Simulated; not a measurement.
# AlGeH (triplet): trial inputs and their diagnosis at a displaced geometry (v2)

3 inputs are run for AlGeH (triplet) as typed; the log has to tell whether the result can be used and what must change.

Program: an electronic-structure code, Gaussian basis. Level of theory: the settings change from run to run. These are calculated values, not measurements.

24 further runs of the same task are left out: 2 for a known fault of the program, 8 that didn't finish, 14 set aside as unsound or not needed.

### Step 1. The geometry

The geometry is a PBE0/def2-TZVP stationary point (not a proven minimum) with its atoms shifted at random (size 0.100 Å). No spin-orbit coupling is included. The filled d shell of Ge may be among the frozen orbitals whatever the setting's name suggests; the logs give the count.

3 atoms, charge 0, spin multiplicity 3.

Atoms are counted from 1 here; the program's logs count them from 0.

Bond lengths: Ge1–Al2 2.383 Å, Al2–H3 1.611 Å. Angles: Ge1–Al2–H3 173.2°.

### Step 2. Input 1

The input, in.yaml:

```yaml
crystal:
  periodic: [false, false, false]
  atoms:
    - {symbol: Ge, position_ang: [0.084376, 0.005225, 2.120991]}
    - {symbol: Al, position_ang: [-0.080498, 0.013599, -0.255859]}
    - {symbol: H, position_ang: [-0.003878, -0.018825, -1.865132]}
basis:
  gaussian: {orbitals: def2-SVP}
magnetization: {spin_polarized: true, initial_magnetization: 3}
correlation: {method: ccsdt, electrons: outside_noble_gas}
accuracy: high
scf: {lower_state_search: off}
```

Run with:

```bash
dft run in.yaml --threads 1 --pin off --events-out ev --progress --plain --max-ram 2393MiB
```

What it wrote:

```text
Error: a molecule whose nuclei and cores have a total charge of 46 cannot have a net charge of 0 together with 3 unpaired electrons
```

It took 0.03 s on 1 thread of Arm Neoverse V1, shared host.

What is wrong: The run was refused. The number of unpaired electrons doesn't fit the electron count. Cure: make charge and initial_magnetization agree.

### Step 3. Input 2

The input, in.yaml:

```yaml
crystal:
  periodic: [false, false, false]
  atoms:
    - {symbol: Ge, position_ang: [0.084376, 0.005225, 2.120991]}
    - {symbol: Al, position_ang: [-0.080498, 0.013599, -0.255859]}
    - {symbol: H, position_ang: [-0.003878, -0.018825, -1.865132]}
basis:
  gaussian: {orbitals: STO-3G, fitting: {mean_field: def2-universal-jkfit}}
correlation: {method: fic_mrcisd_q, electrons: all, active_space: {window: {electrons: 4, orbitals: 4}}}
magnetization: {spin_polarized: true, initial_magnetization: 2}
```

Launched as before.

What it wrote:

```text
Error: invalid value for `correlation.active_space`: it starts from restricted Hartree–Fock orbitals; set hamiltonian.xc: hf without magnetization.spin_polarized
```

Run time: 0.03 s. Hardware: 1 thread of Arm Neoverse V1, shared host.

Diagnosis: The run was refused. An active space is asked on unrestricted orbitals. Cure: drop spin_polarized: true.

### Step 4. Input 3

The input, in.yaml:

```yaml
crystal:
  periodic: [false, false, false]
  atoms:
    - {symbol: Ge, position_ang: [-0.080498, 0.063599, -0.205859]}
    - {symbol: Al, position_ang: [-0.080498, 0.013599, -0.255859]}
    - {symbol: H, position_ang: [-0.003878, -0.018825, -1.865132]}
basis:
  gaussian: {orbitals: cc-pVDZ}
magnetization: {spin_polarized: true, initial_magnetization: 2}
correlation: {method: ccsd_t, electrons: outside_noble_gas}
accuracy: high
```

Launched as before.

What it wrote (excerpt; [...] marks lines left out):

```text
Functional definition: HF
  name "HF"
  cite "Fock, Z. Phys. 61, 126 (1930) doi:10.1007/BF01340294"
  parent pbe
[...]
842 factors; integrals over basis functions are off by at most 4.3e-9 eV
[...]
mean field -11144.35824229 eV, -409.5476114867 hartree, gradient 8.8e-9 eV, S^2 2.013975; 9 other end points of the search recorded, 0 dependent functions left out
determinant -11144.35824229 eV, -409.5476114867 hartree, with singles and doubles -11145.02791951 eV, -409.5722216706 hartree
determinant -11143.04050453 eV, -409.4991855172 hartree, with singles and doubles -11143.73579700 eV, -409.5247370445 hartree
determinant -11142.26167969 eV, -409.4705642324 hartree, with singles and doubles -11142.97887767 eV, -409.4969207718 hartree
determinant -11141.26682692 eV, -409.4340040674 hartree, with singles and doubles -11142.02842658 eV, -409.4619923387 hartree
determinant -11139.46270282 eV, -409.3677037295 hartree, with singles and doubles -11140.26355922 eV, -409.3971346594 hartree
19 core orbitals not correlated, not the lowest: weight in the atoms' cores, before any rotation towards them, 0.250 or more for the frozen orbitals, at most 0.237 for the correlated occupied ones
reference -11144.35824229 eV, -409.5476114867 hartree; 5, 3 occupied and 26, 28 virtual orbitals, 842 factors
second order -0.60433371 eV of doubles, -0.00000000 eV of singles
cycle   1  -0.67367156 eV  change   -2.3e-1 eV  update   4.4e-3
[...]
cycle  12  -0.67498594 eV  change  -1.9e-10 eV  update  2.5e-10
perturbative correction -0.00188938 eV, -0.0000694335 hartree
Total energy: -11145.03511761 eV, -409.5724861961 hartree
```

It took 20 s on 1 thread of Arm Neoverse V1, shared host.

**Diagnosis.** The run converged, which proves nothing about the input. One atom lies on top of another. The shortest distance is 0.07 Å, against 1.61 Å in the geometry of step 1. Its energy belongs to another geometry. Cure: restore its position.

### Step 5. How the runs ended

```csv
input,level,ended,cause,time
1,CCSDT on UHF/def2-SVP,refused,the number of unpaired electrons doesn't fit the electron count,0.03 s
2,"MRCISD+Q(4,4)/STO-3G",refused,an active space is asked on unrestricted orbitals,0.03 s
3,CCSD(T) on UHF/cc-pVDZ,converged,one atom lies on top of another,20 s
```

2 refused, 1 converged. The input that converges on a wrong geometry or spin is the dangerous one: no error points at it, so geometry and ⟨S²⟩ have to be checked.
